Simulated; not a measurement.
# C2H6SSi: one molecule under many settings, part 2 of 2

Gaussian basis; the settings change from run to run.

## 7. rPW86-PBE/def2-mTZVP

Options: charge +1, multiplicity 2, D3(BJ) dispersion, high accuracy.

Input file in.yaml:

```yaml
crystal:
  periodic: [false, false, false]
  atoms:
    - {symbol: C, position_ang: [-0.878544, 1.303846, 0.072526]}
    - {symbol: Si, position_ang: [0.201683, -0.038835, -0.616047]}
    - {symbol: C, position_ang: [0.924348, -1.326128, 0.480140]}
    - {symbol: S, position_ang: [-0.441929, -2.026801, -0.581934]}
    - {symbol: H, position_ang: [-1.609220, 1.629290, -0.671429]}
    - {symbol: H, position_ang: [-1.416926, 0.940521, 0.949395]}
    - {symbol: H, position_ang: [-0.277440, 2.170991, 0.358868]}
    - {symbol: H, position_ang: [1.002983, 0.389621, -1.786004]}
    - {symbol: H, position_ang: [1.895808, -1.757416, 0.258390]}
    - {symbol: H, position_ang: [0.682335, -1.336189, 1.539094]}
basis:
  gaussian: {orbitals: def2-mTZVP}
total_charge: 1
magnetization: {spin_polarized: true, initial_magnetization: 1}
hamiltonian: {xc: {name: rPW86-PBE}, dispersion: d3bj}
accuracy: high
output: {forces: true}
```

Run with:

```
$ dft run in.yaml --threads 2 --pin off --events-out ev --progress --plain --max-ram 4352MiB
```

The log of the run, shortened:

```text
Functional definition: rPW86-PBE
  name "rPW86-PBE"
  cite "Murray, Lee & Langreth, J. Chem. Theory Comput. 5, 2754 (2009) doi:10.1021/ct900365q"
  cite "Perdew, Burke & Ernzerhof, Phys. Rev. Lett. 77, 3865 (1996) doi:10.1103/PhysRevLett.77.3865"
  parent pbe
[...]
2081 factors; integrals over basis functions are off by at most 3.7e-9 eV
[...]
mean field -20899.92361591 eV, -768.0580264077 hartree, gradient 3.1e-8 eV, S^2 0.753164; 4 other end points of the search recorded, 0 dependent functions left out
[...]
reference -20899.92363010 eV, -768.0580269290 hartree; 24, 23 occupied and 76, 77 virtual orbitals, 2081 factors
Total energy: -20900.15753274 eV, -768.0666226925 hartree
Atom 0 at    -0.878544     1.303846     0.072526 Å, force    -0.564119    -0.170243     0.074661 eV/Å
Atom 1 at     0.201683    -0.038835    -0.616047 Å, force     1.067496     2.616108    -0.027724 eV/Å
Atom 2 at     0.924348    -1.326128     0.480140 Å, force     0.048603     0.376107    -0.087058 eV/Å
Atom 3 at    -0.441929    -2.026801    -0.581934 Å, force    -0.624250    -1.967961    -0.025507 eV/Å
Atom 4 at    -1.609220     1.629290    -0.671429 Å, force    -0.085013     0.046919    -0.070403 eV/Å
Atom 5 at    -1.416926     0.940521     0.949395 Å, force    -0.105537     0.072920     0.146692 eV/Å
Atom 6 at    -0.277440     2.170991     0.358868 Å, force     0.234008    -0.014872    -0.004721 eV/Å
Atom 7 at     1.002983     0.389621    -1.786004 Å, force    -0.028582    -0.358050    -0.238082 eV/Å
Atom 8 at     1.895808    -1.757416     0.258390 Å, force     0.154043    -0.337336    -0.012318 eV/Å
Atom 9 at     0.682335    -1.336189     1.539094 Å, force    -0.096649    -0.263593     0.244458 eV/Å
Dipole moment:     0.102529     0.042546     0.070933 e Å
```

It took 26 s on 2 threads of Arm Neoverse V1, shared host; peak memory 0.61 GiB.

Largest force 2.826 eV/Å, ⟨S²⟩ 0.753.

## 8. r2SCAN/ANO-RCC-VTZP

Set apart from the defaults: D3(BJ) with three-body dispersion.

in.yaml: that of step 7 with these lines changed.

```diff
@@ -14,7 +14,4 @@
 basis:
-  gaussian: {orbitals: def2-mTZVP}
-total_charge: 1
-magnetization: {spin_polarized: true, initial_magnetization: 1}
-hamiltonian: {xc: {name: rPW86-PBE}, dispersion: d3bj}
-accuracy: high
+  gaussian: {orbitals: ANO-RCC-VTZP}
+hamiltonian: {xc: {name: r2SCAN}, dispersion: d3bjatm}
 output: {forces: true}
```

The command is unchanged.

The log of the run, shortened:

```text
Functional definition: r2SCAN
  name "r2SCAN"
  cite "Furness, Kaplan, Ning, Perdew & Sun, J. Phys. Chem. Lett. 11, 8208 (2020) doi:10.1021/acs.jpclett.0c02405"
  cite "Furness, Kaplan, Ning, Perdew & Sun, J. Phys. Chem. Lett. 11, 9248 (2020) doi:10.1021/acs.jpclett.0c03077"
  parent r2scan
[...]
1449 factors; their error is unknown
[...]
mean field -20931.29806511 eV, -769.2110161494 hartree, gradient 2.0e-5 eV, S^2 0.000000; 0 other end points of the search recorded, 0 dependent functions left out
[...]
reference -20931.29808687 eV, -769.2110169490 hartree; 24, 24 occupied and 188, 188 virtual orbitals, 1449 factors
Total energy: -20931.36194440 eV, -769.2133636701 hartree
Relativity: scalar
Atom 0 at    -0.878544     1.303846     0.072526 Å, force    -0.029240     0.029999     0.022110 eV/Å
Atom 1 at     0.201683    -0.038835    -0.616047 Å, force     0.051116     0.121421    -0.052609 eV/Å
Atom 2 at     0.924348    -1.326128     0.480140 Å, force     0.204881     0.079152     0.163337 eV/Å
Atom 3 at    -0.441929    -2.026801    -0.581934 Å, force    -0.202370    -0.216028    -0.125048 eV/Å
Atom 4 at    -1.609220     1.629290    -0.671429 Å, force     0.018233     0.000777     0.034755 eV/Å
Atom 5 at    -1.416926     0.940521     0.949395 Å, force     0.014448     0.021448    -0.027537 eV/Å
Atom 6 at    -0.277440     2.170991     0.358868 Å, force    -0.031162    -0.017417    -0.008565 eV/Å
Atom 7 at     1.002983     0.389621    -1.786004 Å, force    -0.000648    -0.004552     0.006896 eV/Å
Atom 8 at     1.895808    -1.757416     0.258390 Å, force    -0.028875    -0.004645     0.010378 eV/Å
Atom 9 at     0.682335    -1.336189     1.539094 Å, force     0.003617    -0.010155    -0.023718 eV/Å
Dipole moment:     0.095612     0.456822     0.166492 e Å
```

It took 15 s on 2 threads of Arm Neoverse V1, shared host; peak memory 0.38 GiB.

Largest force 0.321 eV/Å, dipole 2.38 D.

## 9. wPBEh/def2-mTZVPP

in.yaml: that of step 8 with these lines changed.

```diff
@@ -14,4 +14,4 @@
 basis:
-  gaussian: {orbitals: ANO-RCC-VTZP}
-hamiltonian: {xc: {name: r2SCAN}, dispersion: d3bjatm}
+  gaussian: {orbitals: def2-mTZVPP}
+hamiltonian: {xc: {name: wPBEh}}
 output: {forces: true}
```

Launched as before.

The log of the run, shortened:

```text
Functional definition: wPBEh
  name "wPBEh"
  cite "Heyd, Scuseria & Ernzerhof, J. Chem. Phys. 118, 8207 (2003) doi:10.1063/1.1564060"
  cite "Krukau, Vydrov, Izmaylov & Scuseria, J. Chem. Phys. 125, 224106 (2006) doi:10.1063/1.2404663"
  cite "Heyd & Scuseria, J. Chem. Phys. 120, 7274 (2004) doi:10.1063/1.1668634"
  cite "Ernzerhof & Perdew, J. Chem. Phys. 109, 3313 (1998) doi:10.1063/1.476928"
  cite "Perdew, Burke & Ernzerhof, Phys. Rev. Lett. 77, 3865 (1996) doi:10.1103/PhysRevLett.77.3865"
  parent pbe
[...]
1134 factors; integrals over basis functions are off by at most 1.2e-3 eV
103 factors; integrals over basis functions are off by at most 3.5e-7 eV
[...]
mean field -20877.57781712 eV, -767.2368334487 hartree, gradient 1.2e-5 eV, S^2 0.000000; 0 other end points of the search recorded, 0 dependent functions left out
[...]
Atom 0 at    -0.878544     1.303846     0.072526 Å, force    -0.038734     0.043858     0.021809 eV/Å
Atom 1 at     0.201683    -0.038835    -0.616047 Å, force     0.124192     0.253500    -0.117717 eV/Å
Atom 2 at     0.924348    -1.326128     0.480140 Å, force     0.182946     0.015920     0.170150 eV/Å
Atom 3 at    -0.441929    -2.026801    -0.581934 Å, force    -0.246933    -0.333305    -0.133549 eV/Å
Atom 4 at    -1.609220     1.629290    -0.671429 Å, force    -0.021395     0.012817    -0.001157 eV/Å
Atom 5 at    -1.416926     0.940521     0.949395 Å, force    -0.016262     0.010639     0.014537 eV/Å
Atom 6 at    -0.277440     2.170991     0.358868 Å, force    -0.000134     0.021097     0.010903 eV/Å
Atom 7 at     1.002983     0.389621    -1.786004 Å, force    -0.010539    -0.016607     0.010713 eV/Å
Atom 8 at     1.895808    -1.757416     0.258390 Å, force     0.023049    -0.007083     0.002285 eV/Å
Atom 9 at     0.682335    -1.336189     1.539094 Å, force     0.003810    -0.000836     0.022027 eV/Å
Dipole moment:     0.106684     0.468535     0.162529 e Å
```

It took 3.3 s on 2 threads of Arm Neoverse V1, shared host; peak memory 0.25 GiB.

Largest force 0.436 eV/Å, dipole 2.44 D.

## 10. BLYP/cc-pVTZ-DK

Options: multiplicity 3, atoms shaken by 0.08 Å, D4 dispersion.

Input file in.yaml:

```yaml
crystal:
  periodic: [false, false, false]
  atoms:
    - {symbol: C, position_ang: [-0.750464, 1.167445, 0.079517]}
    - {symbol: Si, position_ang: [0.153777, -0.065234, -0.713477]}
    - {symbol: C, position_ang: [0.713673, -1.214937, 0.517420]}
    - {symbol: S, position_ang: [-0.344083, -2.060936, -0.481153]}
    - {symbol: H, position_ang: [-1.511166, 1.574140, -0.690331]}
    - {symbol: H, position_ang: [-1.491229, 1.043987, 0.948736]}
    - {symbol: H, position_ang: [-0.248812, 2.184000, 0.415097]}
    - {symbol: H, position_ang: [0.998481, 0.282093, -1.787024]}
    - {symbol: H, position_ang: [1.840974, -1.739213, 0.293609]}
    - {symbol: H, position_ang: [0.673592, -1.196530, 1.478409]}
basis:
  gaussian: {orbitals: cc-pVTZ-DK}
magnetization: {spin_polarized: true, initial_magnetization: 2}
hamiltonian: {xc: {name: BLYP}, dispersion: d4}
output: {forces: true}
```

Launched as before.

The log of the run, shortened:

```text
Functional definition: BLYP
  name "BLYP"
  cite "Becke, Phys. Rev. A 38, 3098 (1988) doi:10.1103/PhysRevA.38.3098"
  cite "Lee, Yang & Parr, Phys. Rev. B 37, 785 (1988) doi:10.1103/PhysRevB.37.785"
[...]
1229 factors; their error is unknown
[...]
mean field -20925.74159557 eV, -769.0068196600 hartree, gradient 1.2e-5 eV, S^2 2.004885; 6 other end points of the search recorded, 0 dependent functions left out
[...]
reference -20925.74195909 eV, -769.0068330192 hartree; 25, 23 occupied and 187, 189 virtual orbitals, 1229 factors
Total energy: -20926.25155578 eV, -769.0255603522 hartree
Relativity: scalar
Atom 0 at    -0.750464     1.167445     0.079517 Å, force    -3.739029     6.026367     1.841570 eV/Å
Atom 1 at     0.153777    -0.065234    -0.713477 Å, force     0.598014     3.120261    -2.676261 eV/Å
Atom 2 at     0.713673    -1.214937     0.517420 Å, force     5.495817    -1.116255    -4.020198 eV/Å
Atom 3 at    -0.344083    -2.060936    -0.481153 Å, force    -2.954855    -7.214269    -0.223997 eV/Å
Atom 4 at    -1.511166     1.574140    -0.690331 Å, force     0.986108    -0.366681     0.665583 eV/Å
Atom 5 at    -1.491229     1.043987     0.948736 Å, force     1.173305    -0.727607    -0.876804 eV/Å
Atom 6 at    -0.248812     2.184000     0.415097 Å, force    -0.226735    -1.207139    -0.292677 eV/Å
Atom 7 at     0.998481     0.282093    -1.787024 Å, force     1.469133     0.549473    -0.802046 eV/Å
Atom 8 at     1.840974    -1.739213     0.293609 Å, force    -2.086178     1.223328     0.252721 eV/Å
Atom 9 at     0.673592    -1.196530     1.478409 Å, force    -0.715578    -0.287478     6.132109 eV/Å
Dipole moment:     0.142631    -0.152191     0.262194 e Å
```

Wall time 17 s (2 threads of Arm Neoverse V1, shared host); peak memory 0.44 GiB.

Largest force 7.799 eV/Å, dipole 1.61 D, ⟨S²⟩ 2.005.

## 11. The runs in one table

| level | charge | multiplicity | geometry | functions | energy (eV) | time |
| --- | --- | --- | --- | --- | --- | --- |
| B2GP-PLYP/6-31++G** | 0 | 1 | shaken | 120 | -20863.158 | 9.5 s |
| wB97X/cc-pVDZ | 0 | 1 | relaxed | 94 | -20884.339 | 1.6 s |
| PBEsol/6-31++G** | 1 | 2 | shaken | 120 | -20820.351 | 2.8 s |
| PBEsol/cc-pVTZ | 0 | 1 | shaken | 212 | -20827.032 | 3.6 s |
| BLYP/aug-cc-pVTZ | 0 | 1 | relaxed | 330 | -20885.285 | 9 s |
| rPW86-PBE/def2-mTZVP | 1 | 2 | relaxed | 100 | -20900.158 | 26 s |
| r2SCAN/ANO-RCC-VTZP | 0 | 1 | relaxed | 212 | -20931.362 | 15 s |
| wPBEh/def2-mTZVPP | 0 | 1 | relaxed | 122 | -20877.578 | 3.3 s |
| BLYP/cc-pVTZ-DK | 0 | 3 | shaken | 212 | -20926.252 | 17 s |

## 12. Outcome

The summary covers parts 1 to 2.

| quantity | value |
| --- | --- |
| runs | 9 |
| quickest | wB97X/cc-pVDZ, 1.6 s |
| slowest | rPW86-PBE/def2-mTZVP, 26 s |
| spread of total energies, same state and geometry | 53.8 eV |
| dipole, same state and geometry | 2.30 to 2.44 D |

rPW86-PBE/def2-mTZVP took 16 times as long as wB97X/cc-pVDZ. The jobs differ in tasks and options as well as level. Total energies at one charge and spin differ by 54 eV between levels, so only differences within one level mean anything. Some of these runs are scalar-relativistic and others not, which shifts the totals of all-electron atoms past neon by eV; core potentials, where a basis has them, take the core out of the total altogether. At the PBE0-D4/def2-TZVP geometry and in the same state, runs without warnings or point charges leave forces up to 1.23 eV/Å (BLYP/aug-cc-pVTZ), against 29.3 eV/Å where the atoms were moved. At that geometry and state the dipole changes by 6 % between the lowest and highest value.
